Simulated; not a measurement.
# Ga2AsP: response to strain, displacements and fields, part 2 of 2

This session takes Ga2AsP and sets out to get the zone-centre modes, read the electric field gradients at the nuclei and compute the elastic constants.

DFT PBE, scalar-relativistic, plane waves, PAW.

## Step 4: Elastic constants, atoms relaxed

Input file input.yaml:

```yaml
crystal:
  lattice:
    - [1.9881713561, 1.1478712676, 6.4978757276]
    - [-1.9881713561, 1.1478712676, 6.4978757276]
    - [0.0, -2.2957425353, 6.4978757275]
  atoms:
    - { symbol: Ga, position: [0.9974704826, 0.9974704826, 0.9974704826] }
    - { symbol: Ga, position: [0.5026246891, 0.5026246891, 0.5026246891] }
    - { symbol: P, position: [0.6250362283, 0.6250362283, 0.6250362283] }
    - { symbol: As, position: [0.12486859, 0.12486859, 0.12486859] }
basis:
  ecutwfc: 420
kpoints:
  mp_grid: { grid: [12, 12, 12] }
hamiltonian:
  xc: pbe
scf:
  occupations: { method: fixed }
output:
  forces: true
  stress: true
  eigenvalues: true
  polarization: {}
elastic:
  mode: relaxed_ion
  stencil: two_point
```

Launch:

```
> dft run input.yaml --threads 2 --pin off --max-ram 7168MiB --backend cpu --events-out ev --progress --plain --runs-dir out
```

Standard output:

```text
Warning: RAYON_NUM_THREADS=2 ignored (pool sized by the plan → 2); use --threads N
Engine: dft, x86_64-unknown-linux-gnu
Pseudopotentials: kind: paw
Pseudopotential: Ga, paw, valence charge 13, recommended cutoff 420 eV (normal), Ga.paw
Pseudopotential: P, paw, valence charge 5, recommended cutoff 420 eV (normal), P.paw
Pseudopotential: As, paw, valence charge 15, recommended cutoff 420 eV (normal), As.paw
Functional definition: PBE
  parameter kappa = 0.804
  parameter beta = 0.06672455060314922
  exchange = pbe_x(kappa = kappa, mu = beta*pi^2/3)
  correlation = pbe_c(beta = beta)
Crystal: 4 atoms, lattice volume = 88.975 Å³
Basis set: ecut = 420 eV, 1755 PW (Γ), exchange–correlation on 96×96×96 points (8 copies of the dense FFT grid, shifted against one another)
Bands: 28, of which v1, the nominal top of the filled ones, is band 23 counted from 1 (22 counted from 0)
Symmetry: 6 space group operations
Space group: R3m (ITA 160), of the structure as read, at distance tolerance 4.5e-5 Å
k-points: 189 of 1728 (time reversal used)
Non-local potential: Ga, projectors of the file, l = 0: 2, l = 1: 2, l = 2: 3, l = 3: 1
Non-local potential: P, projectors of the file, l = 0: 2, l = 1: 2, l = 2: 2
Non-local potential: As, projectors of the file, l = 0: 2, l = 1: 2, l = 2: 3, l = 3: 1
PAW form: soft (Blöchl's): semilocal exchange-correlation on the pseudo side does not see the compensation charge
PAW one-centre angular grid: Ga, 590 points (default); XC on 64 Gauss nodes
PAW one-centre angular grid: P, 110 points (default); XC on 64 Gauss nodes
PAW one-centre angular grid: As, 590 points (default); XC on 64 Gauss nodes
Initial density: superposition of atomic densities (neutral atoms: chi_scale 0, normalization atom), corrected by the library's trained network
Initial wavefunctions: pseudopotential atomic-orbital guess
Functional: x = pbe(κ = 0.804, μ = 0.2195149727645171), c = pbe(β = 0.06672455060314922)
SCF iter   1: F=—  HF=-13179.380245 eV  |F-HF|=—  |Δ(HF+E_count)|=         —  Δρ=1.68e-3  dr2=4.49e-3  ethr=1.77e-3  ⟨swp⟩=5.0  Hψ=19537  notcnv=0  defer=523
preconditioner: auto → Resta (q_TF=auto, 2.444 Å⁻¹)  ε∞=3.8  [insulator: Δε(μ)=0.728 eV  Ē_g=14.134 eV  n_scr=28 (ndim 8)  ℏωp=23.6 eV  f_vac=0.051  ε∞_Penn≈3.8]
SCF iter   2: F=—  HF=-13179.377470 eV  |F-HF|=—  |Δ(HF+E_count)|=   2.78e-3  Δρ=1.03e-3  dr2=1.20e-3  ethr=9.77e-6  ⟨swp⟩=2.9  Hψ=10835  notcnv=0  defer=567
SCF iter   3: F=—  HF=-13179.377371 eV  |F-HF|=—  |Δ(HF+E_count)|=   9.93e-5  Δρ=4.62e-4  dr2=3.37e-4  ethr=2.60e-6  ⟨swp⟩=2.0  Hψ=8899  notcnv=0  defer=563
SCF iter   4: F=—  HF=-13179.377434 eV  |F-HF|=—  |Δ(HF+E_count)|=   6.33e-5  Δρ=1.81e-4  dr2=4.07e-5  ethr=7.32e-7  ⟨swp⟩=2.0  Hψ=6933  notcnv=0  defer=550
SCF iter   5: F=—  HF=-13179.377474 eV  |F-HF|=—  |Δ(HF+E_count)|=   4.03e-5  Δρ=4.39e-5  dr2=2.27e-6  ethr=8.84e-8  ⟨swp⟩=2.0  Hψ=8508  notcnv=0  defer=524
SCF iter   6: F=—  HF=-13179.377487 eV  |F-HF|=—  |Δ(HF+E_count)|=   1.27e-5  Δρ=9.11e-6  dr2=9.38e-8  ethr=4.94e-9  ⟨swp⟩=2.2  Hψ=8706  notcnv=0  defer=508
SCF iter   7: F=—  HF=-13179.377487 eV  |F-HF|=—  |Δ(HF+E_count)|=   1.83e-7  Δρ=3.86e-6  dr2=1.56e-8  ethr=2.04e-10  ⟨swp⟩=3.0  Hψ=9126  notcnv=0  defer=509
SCF iter   8: F=—  HF=-13179.377487 eV  |F-HF|=—  |Δ(HF+E_count)|=   1.36e-9  Δρ=1.95e-6  dr2=2.05e-9  ethr=3.40e-11  ⟨swp⟩=2.0  Hψ=8510  notcnv=0  defer=509
SCF iter   9: F=—  HF=-13179.377487 eV  |F-HF|=—  |Δ(HF+E_count)|=  1.35e-10  Δρ=5.75e-7  dr2=2.42e-10  ethr=4.46e-12  ⟨swp⟩=2.0  Hψ=8505  notcnv=0  defer=509
SCF iter  10: F=—  HF=-13179.377487 eV  |F-HF|=—  |Δ(HF+E_count)|=  4.33e-10  Δρ=1.32e-7  dr2=2.57e-11  ethr=5.26e-13 (applied; sched 1.00e-12)  ⟨swp⟩=2.0  Hψ=9452  notcnv=0  defer=509
SCF iter  11: F=—  HF=-13179.377487 eV  |F-HF|=—  |Δ(HF+E_count)|=  2.18e-11  Δρ=6.76e-8  dr2=5.91e-12  ethr=5.60e-14 (applied; sched 1.00e-12)  ⟨swp⟩=2.6  Hψ=9667  notcnv=0  defer=509
SCF iter  12: F=—  HF=-13179.377487 eV  |F-HF|=—  |Δ(HF+E_count)|=  3.64e-12  Δρ=2.29e-8  dr2=7.51e-13  ethr=1.29e-14 (applied; sched 1.00e-12)  ⟨swp⟩=2.0  Hψ=9458  notcnv=0  defer=509
SCF iter  13: F=-13179.377487 eV  HF=-13179.377487 eV  |F-HF|=1.82e-12  |Δ(HF+E_count)|=    0.00e0  Δρ=5.70e-9  dr2=4.96e-14  ethr=1.00e-12  ⟨swp⟩=11.3  Hψ=29623  notcnv=0
SCF 1 converged in 13 iterations: F = -13179.377487 eV  dr2 = 4.96e-14
relax step   1: F+E_penalty+E_count = -13179.37748713 eV  Δ(F+E_penalty+E_count) = +0.000e0 eV  max|allowed force component| = 7.622e-4 eV/Å  Δτ_max = 0.0000 Å  (13 SCF iters, accepted)
Initial density: handed on by an earlier stage of this run
Initial wavefunctions: pseudopotential atomic-orbital guess (no wavefunctions were taken with the density)
iter 1 solved again at ethr=4.83e-7 eV; its pass at ethr=3.10e-3 eV (dr2=2.22e-4 eV) is discarded
SCF iter   1: F=—  HF=-13179.377519 eV  |F-HF|=—  |Δ(HF+E_count)|=         —  Δρ=4.94e-4  dr2=1.01e-4  ethr=4.83e-7  ⟨swp⟩=2.9  Hψ=31786  notcnv=0  defer=567
preconditioner: auto → Resta (q_TF=auto, 2.444 Å⁻¹)  ε∞=3.8  [insulator: Δε(μ)=0.725 eV  Ē_g=14.124 eV  n_scr=28 (ndim 8)  ℏωp=23.6 eV  f_vac=0.043  ε∞_Penn≈3.8]
SCF iter   2: F=—  HF=-13179.377482 eV  |F-HF|=—  |Δ(HF+E_count)|=   3.73e-5  Δρ=2.22e-4  dr2=2.00e-5  ethr=2.20e-7  ⟨swp⟩=2.1  Hψ=9426  notcnv=0  defer=555
SCF iter   3: F=—  HF=-13179.377480 eV  |F-HF|=—  |Δ(HF+E_count)|=   2.39e-6  Δρ=8.78e-6  dr2=8.01e-8  ethr=4.35e-8  ⟨swp⟩=2.0  Hψ=9465  notcnv=0  defer=542
SCF iter   4: F=—  HF=-13179.377487 eV  |F-HF|=—  |Δ(HF+E_count)|=   7.60e-6  Δρ=9.01e-6  dr2=4.85e-8  ethr=1.74e-10  ⟨swp⟩=3.0  Hψ=9987  notcnv=0  defer=531
SCF iter   5: F=—  HF=-13179.377487 eV  |F-HF|=—  |Δ(HF+E_count)|=   5.32e-8  Δρ=1.63e-6  dr2=2.54e-9  ethr=1.05e-10  ⟨swp⟩=2.0  Hψ=9451  notcnv=0  defer=531
SCF iter   6: F=—  HF=-13179.377487 eV  |F-HF|=—  |Δ(HF+E_count)|=  3.35e-10  Δρ=6.11e-7  dr2=5.68e-10  ethr=5.51e-12  ⟨swp⟩=2.0  Hψ=8505  notcnv=0  defer=531
SCF iter   7: F=—  HF=-13179.377487 eV  |F-HF|=—  |Δ(HF+E_count)|=  1.13e-10  Δρ=2.54e-7  dr2=9.83e-11  ethr=1.23e-12  ⟨swp⟩=2.0  Hψ=9454  notcnv=0  defer=530
SCF iter   8: F=—  HF=-13179.377487 eV  |F-HF|=—  |Δ(HF+E_count)|=  2.55e-11  Δρ=7.31e-8  dr2=5.63e-12  ethr=2.14e-13 (applied; sched 1.00e-12)  ⟨swp⟩=2.0  Hψ=9454  notcnv=0  defer=530
SCF iter   9: F=—  HF=-13179.377487 eV  |F-HF|=—  |Δ(HF+E_count)|=  9.09e-12  Δρ=3.42e-8  dr2=7.54e-13  ethr=1.22e-14 (applied; sched 1.00e-12)  ⟨swp⟩=2.2  Hψ=8550  notcnv=0  defer=530
SCF iter  10: F=—  HF=-13179.377487 eV  |F-HF|=—  |Δ(HF+E_count)|=    0.00e0  Δρ=1.31e-8  dr2=1.48e-13  ethr=1.64e-15 (applied; sched 1.00e-12)  ⟨swp⟩=2.0  Hψ=8509  notcnv=0  defer=530
SCF iter  11: F=-13179.377487 eV  HF=-13179.377487 eV  |F-HF|=1.82e-12  |Δ(HF+E_count)|=  5.46e-12  Δρ=4.41e-9  dr2=1.97e-14  ethr=1.00e-12  ⟨swp⟩=4.5  Hψ=18257  notcnv=0
SCF 2 converged in 11 iterations: F = -13179.377487 eV  dr2 = 1.97e-14
relax step   2: F+E_penalty+E_count = -13179.37748718 eV  Δ(F+E_penalty+E_count) = -4.602e-8 eV  max|allowed force component| = 1.861e-4 eV/Å  Δτ_max = 0.0001 Å  (11 SCF iters, accepted)
Initial wavefunctions: those handed on with the density
iter 1 solved again at ethr=2.34e-12 eV; its pass at ethr=3.10e-3 eV (dr2=1.08e-9 eV) is discarded
SCF iter   1: F=—  HF=-13179.377485 eV  |F-HF|=—  |Δ(HF+E_count)|=         —  Δρ=9.08e-7  dr2=6.53e-10  ethr=2.34e-12  ⟨swp⟩=3.0  Hψ=23238  notcnv=0  defer=490
preconditioner: auto → Resta (q_TF=auto, 2.444 Å⁻¹)  ε∞=3.8  [insulator: Δε(μ)=0.728 eV  Ē_g=14.125 eV  n_scr=28 (ndim 8)  ℏωp=23.6 eV  f_vac=0.043  ε∞_Penn≈3.8]
SCF iter   2: F=—  HF=-13179.377487 eV  |F-HF|=—  |Δ(HF+E_count)|=   2.56e-6  Δρ=4.78e-7  dr2=1.99e-10  ethr=1.42e-12  ⟨swp⟩=2.0  Hψ=9449  notcnv=0  defer=490
SCF iter   3: F=—  HF=-13179.377487 eV  |F-HF|=—  |Δ(HF+E_count)|=  4.37e-11  Δρ=1.39e-7  dr2=1.46e-11  ethr=4.34e-13 (applied; sched 1.00e-12)  ⟨swp⟩=2.0  Hψ=8506  notcnv=0  defer=490
SCF iter   4: F=—  HF=-13179.377487 eV  |F-HF|=—  |Δ(HF+E_count)|=  3.64e-12  Δρ=5.68e-8  dr2=3.24e-12  ethr=3.17e-14 (applied; sched 1.00e-12)  ⟨swp⟩=2.0  Hψ=8505  notcnv=0  defer=490
SCF iter   5: F=—  HF=-13179.377487 eV  |F-HF|=—  |Δ(HF+E_count)|=  3.64e-12  Δρ=2.56e-8  dr2=5.88e-13  ethr=7.04e-15 (applied; sched 1.00e-12)  ⟨swp⟩=2.0  Hψ=8505  notcnv=0  defer=490
SCF iter   6: F=-13179.377487 eV  HF=-13179.377487 eV  |F-HF|=1.82e-12  |Δ(HF+E_count)|=  1.82e-12  Δρ=6.19e-9  dr2=4.70e-14  ethr=1.00e-12  ⟨swp⟩=3.1  Hψ=22534  notcnv=0
SCF 3 converged in 6 iterations: F = -13179.377487 eV  dr2 = 4.70e-14
relax step   3: F+E_penalty+E_count = -13179.37748718 eV  Δ(F+E_penalty+E_count) = -2.425e-9 eV  max|allowed force component| = 4.486e-5 eV/Å  Δτ_max = 0.0000 Å  (6 SCF iters, accepted)
[... from here on, the SCF cycles and remarks between the steps are left out ...]
relax step   1: F+E_penalty+E_count = -13179.37731616 eV  Δ(F+E_penalty+E_count) = +0.000e0 eV  max|allowed force component| = 1.231e-2 eV/Å  Δτ_max = 0.0000 Å  (13 SCF iters, accepted)
relax step   2: F+E_penalty+E_count = -13179.37733383 eV  Δ(F+E_penalty+E_count) = -1.767e-5 eV  max|allowed force component| = 3.434e-3 eV/Å  Δτ_max = 0.0008 Å  (9 SCF iters, accepted)
relax step   3: F+E_penalty+E_count = -13179.37733529 eV  Δ(F+E_penalty+E_count) = -1.462e-6 eV  max|allowed force component| = 9.428e-4 eV/Å  Δτ_max = 0.0004 Å  (9 SCF iters, accepted)
relax step   4: F+E_penalty+E_count = -13179.37733535 eV  Δ(F+E_penalty+E_count) = -5.769e-8 eV  max|allowed force component| = 2.943e-4 eV/Å  Δτ_max = 0.0001 Å  (8 SCF iters, accepted)
relax step   5: F+E_penalty+E_count = -13179.37733536 eV  Δ(F+E_penalty+E_count) = -6.397e-9 eV  max|allowed force component| = 5.072e-5 eV/Å  Δτ_max = 0.0000 Å  (7 SCF iters, accepted)
relax step   6: F+E_penalty+E_count = -13179.37733536 eV  Δ(F+E_penalty+E_count) = -2.601e-10 eV  max|allowed force component| = 8.478e-7 eV/Å  Δτ_max = 0.0000 Å  (5 SCF iters, accepted)
relax step   1: F+E_penalty+E_count = -13179.37731763 eV  Δ(F+E_penalty+E_count) = +0.000e0 eV  max|allowed force component| = 1.206e-2 eV/Å  Δτ_max = 0.0000 Å  (13 SCF iters, accepted)
relax step   2: F+E_penalty+E_count = -13179.37733465 eV  Δ(F+E_penalty+E_count) = -1.702e-5 eV  max|allowed force component| = 3.316e-3 eV/Å  Δτ_max = 0.0008 Å  (9 SCF iters, accepted)
relax step   3: F+E_penalty+E_count = -13179.37733601 eV  Δ(F+E_penalty+E_count) = -1.360e-6 eV  max|allowed force component| = 9.340e-4 eV/Å  Δτ_max = 0.0004 Å  (9 SCF iters, accepted)
relax step   4: F+E_penalty+E_count = -13179.37733607 eV  Δ(F+E_penalty+E_count) = -5.827e-8 eV  max|allowed force component| = 2.916e-4 eV/Å  Δτ_max = 0.0001 Å  (8 SCF iters, accepted)
SCF iter   1: F=—  HF=-13179.377334 eV  |F-HF|=—  |Δ(HF+E_count)|=         —  Δρ=2.62e-6  dr2=4.62e-9  ethr=6.23e-11  ⟨swp⟩=5.0  Hψ=58358  notcnv=0  defer=1334
SCF iter   2: F=—  HF=-13179.377336 eV  |F-HF|=—  |Δ(HF+E_count)|=   2.56e-6  Δρ=1.27e-6  dr2=8.44e-10  ethr=1.00e-11  ⟨swp⟩=2.0  Hψ=25162  notcnv=0  defer=1334
SCF iter   3: F=—  HF=-13179.377336 eV  |F-HF|=—  |Δ(HF+E_count)|=  1.02e-10  Δρ=2.63e-7  dr2=8.03e-11  ethr=1.83e-12  ⟨swp⟩=2.6  Hψ=22319  notcnv=0  defer=1334
SCF iter   4: F=—  HF=-13179.377336 eV  |F-HF|=—  |Δ(HF+E_count)|=  1.82e-12  Δρ=1.27e-7  dr2=1.50e-11  ethr=1.75e-13 (applied; sched 1.00e-12)  ⟨swp⟩=2.0  Hψ=21420  notcnv=0  defer=1334
SCF iter   5: F=—  HF=-13179.377336 eV  |F-HF|=—  |Δ(HF+E_count)|=  9.09e-12  Δρ=4.70e-8  dr2=1.69e-12  ethr=3.27e-14 (applied; sched 1.00e-12)  ⟨swp⟩=2.0  Hψ=21420  notcnv=0  defer=1334
SCF iter   6: F=—  HF=-13179.377336 eV  |F-HF|=—  |Δ(HF+E_count)|=    0.00e0  Δρ=1.29e-8  dr2=1.96e-13  ethr=3.68e-15 (applied; sched 1.00e-12)  ⟨swp⟩=2.0  Hψ=21430  notcnv=0  defer=1334
SCF iter   7: F=-13179.377336 eV  HF=-13179.377336 eV  |F-HF|=0.00e0  |Δ(HF+E_count)|=    0.00e0  Δρ=2.93e-9  dr2=9.95e-15  ethr=1.00e-12  ⟨swp⟩=4.8  Hψ=43534  notcnv=0
SCF 16 converged in 7 iterations: F = -13179.377336 eV  dr2 = 9.95e-15
relax step   5: F+E_penalty+E_count = -13179.37733607 eV  Δ(F+E_penalty+E_count) = -6.425e-9 eV  max|allowed force component| = 4.899e-5 eV/Å  Δτ_max = 0.0000 Å  (7 SCF iters, accepted)
iter 1 solved again at ethr=1.00e-12 eV; its pass at ethr=3.10e-3 eV (dr2=6.58e-12 eV) is discarded
SCF iter   1: F=—  HF=-13179.377334 eV  |F-HF|=—  |Δ(HF+E_count)|=         —  Δρ=1.56e-7  dr2=7.56e-12  ethr=1.00e-12  ⟨swp⟩=2.2  Hψ=54725  notcnv=0  defer=980
SCF iter   2: F=—  HF=-13179.377336 eV  |F-HF|=—  |Δ(HF+E_count)|=   2.56e-6  Δρ=7.33e-8  dr2=1.79e-12  ethr=1.64e-14 (applied; sched 1.00e-12)  ⟨swp⟩=4.0  Hψ=33432  notcnv=0  defer=980
SCF iter   3: F=—  HF=-13179.377336 eV  |F-HF|=—  |Δ(HF+E_count)|=    0.00e0  Δρ=4.93e-8  dr2=7.92e-13  ethr=3.90e-15 (applied; sched 1.00e-12)  ⟨swp⟩=2.2  Hψ=23629  notcnv=0  defer=980
SCF iter   4: F=—  HF=-13179.377336 eV  |F-HF|=—  |Δ(HF+E_count)|=    0.00e0  Δρ=3.59e-8  dr2=4.09e-13  ethr=1.72e-15 (applied; sched 1.00e-12)  ⟨swp⟩=1.0  Hψ=12852  notcnv=0  defer=980
SCF iter   5: F=-13179.377336 eV  HF=-13179.377336 eV  |F-HF|=5.46e-12  |Δ(HF+E_count)|=    0.00e0  Δρ=1.65e-8  dr2=8.26e-14  ethr=1.00e-12  ⟨swp⟩=3.2  Hψ=48902  notcnv=0
SCF 17 converged in 5 iterations: F = -13179.377336 eV  dr2 = 8.26e-14
NSCF: frozen V_eff on 478 k-points
iter 1 solved again at ethr=1.08e-5 eV; its pass at ethr=3.10e-3 eV (dr2=4.95e-3 eV) is discarded
SCF iter   1: F=—  HF=-13179.379517 eV  |F-HF|=—  |Δ(HF+E_count)|=         —  Δρ=4.56e-3  dr2=6.08e-3  ethr=1.08e-5  ⟨swp⟩=2.4  Hψ=30132  notcnv=0  defer=567
preconditioner: auto → Resta (q_TF=auto, 2.445 Å⁻¹)  ε∞=3.8  [insulator: Δε(μ)=0.720 eV  Ē_g=14.071 eV  n_scr=28 (ndim 8)  ℏωp=23.6 eV  f_vac=0.043  ε∞_Penn≈3.8]
SCF iter   2: F=—  HF=-13179.377654 eV  |F-HF|=—  |Δ(HF+E_count)|=   1.86e-3  Δρ=1.94e-3  dr2=1.10e-3  ethr=1.08e-5  ⟨swp⟩=2.0  Hψ=8920  notcnv=0  defer=564
SCF iter   3: F=—  HF=-13179.377341 eV  |F-HF|=—  |Δ(HF+E_count)|=   3.13e-4  Δρ=5.96e-4  dr2=1.57e-4  ethr=2.40e-6  ⟨swp⟩=2.0  Hψ=8923  notcnv=0  defer=560
SCF iter   4: F=—  HF=-13179.377281 eV  |F-HF|=—  |Δ(HF+E_count)|=   6.01e-5  Δρ=1.41e-4  dr2=1.10e-5  ethr=3.41e-7  ⟨swp⟩=2.0  Hψ=8941  notcnv=0  defer=513
SCF iter   5: F=—  HF=-13179.377290 eV  |F-HF|=—  |Δ(HF+E_count)|=   9.24e-6  Δρ=2.57e-5  dr2=1.02e-6  ethr=2.40e-8  ⟨swp⟩=2.0  Hψ=9450  notcnv=0  defer=440
Step cancelled. What follows is not a result of the run: it is the report of the last solve that finished, which converged after 5 SCF iterations.
Free energy (F): -13179.377336 eV
Harris-Foulkes:  -13179.377336 eV  (|F-HF|=5.46e-12)
Internal energy: -13179.377336 eV  (E = F + TS)
E sigma→0 (E₀):  -13179.377336 eV
Fermi energy:    7.244463 eV
--- Per-component energies (eV) ---
  E_band       = -392.404455
  E_kinetic    = 403.337769
  E_local      = -6461.344654  (includes V_loc(G=0)·N_el)
  E_nonlocal   = 213.010206
  E_hartree    = 3153.426551
  E_xc         = -278.026105
  E_vxc        = -254.896269  (∫ρ·V_xc dr)
  E_paw        = -6383.044010  (= ΣΔE_a)
  E_vpaw       = -599.364439  (= ΣTr[D̂ρ^β])
  E_aug_tail   = -0.000175  (compensation charges beyond the density's cutoff)
  E_ewald      = -3826.736918
  E_smearing   = -0.000000  (= −TS)
  E_closure    = 0.000000  (closes the sum)
  Σ components = -13179.377336   (vs F -13179.377336, Δ=0.00e0)
--- Forces (eV/Å), atoms counted from 1 ---
  atom   1  Ga     0.00000000    -0.00000522     0.00004902
  atom   2  Ga     0.00000000    -0.00000356    -0.00003804
  atom   3  P      0.00000000     0.00000717     0.00003297
  atom   4  As     0.00000000     0.00000161    -0.00004402
  max |Σ_I F_I| component: 7.17e-8 eV/Å
--- Stress (GPa, compression-positive) ---
       -0.270902       0.000000       0.000000
        0.000000      -0.075625       0.023313
        0.000000       0.023313      -0.058054
  P = ⅓ Tr σ = -0.1349 GPa (-1.349 kbar)
End of that report.
Error: SIGTERM received: cancelled by the caller after 5 completed SCF iterations
```

It took 36 min on 2 threads of Intel Xeon at 2.50GHz (Skylake/Cascade Lake), shared host.

It was stopped at the time limit.

## Step 5: Results

What follows sums up all 2 parts.

```
             quantity                  value
largest V_zz, in size  1.69 ×10²¹ V/m² at As
```

**Reading.** 2 runs did not end normally (timeout), so the aim is met only in part. The largest field gradient is at As4 (1.69 ×10²¹ V/m²); where the nucleus has a quadrupole moment, the product sets the coupling seen in NMR or NQR. η is zero at all sites: each lies on an axis of threefold or higher symmetry, or has no gradient.
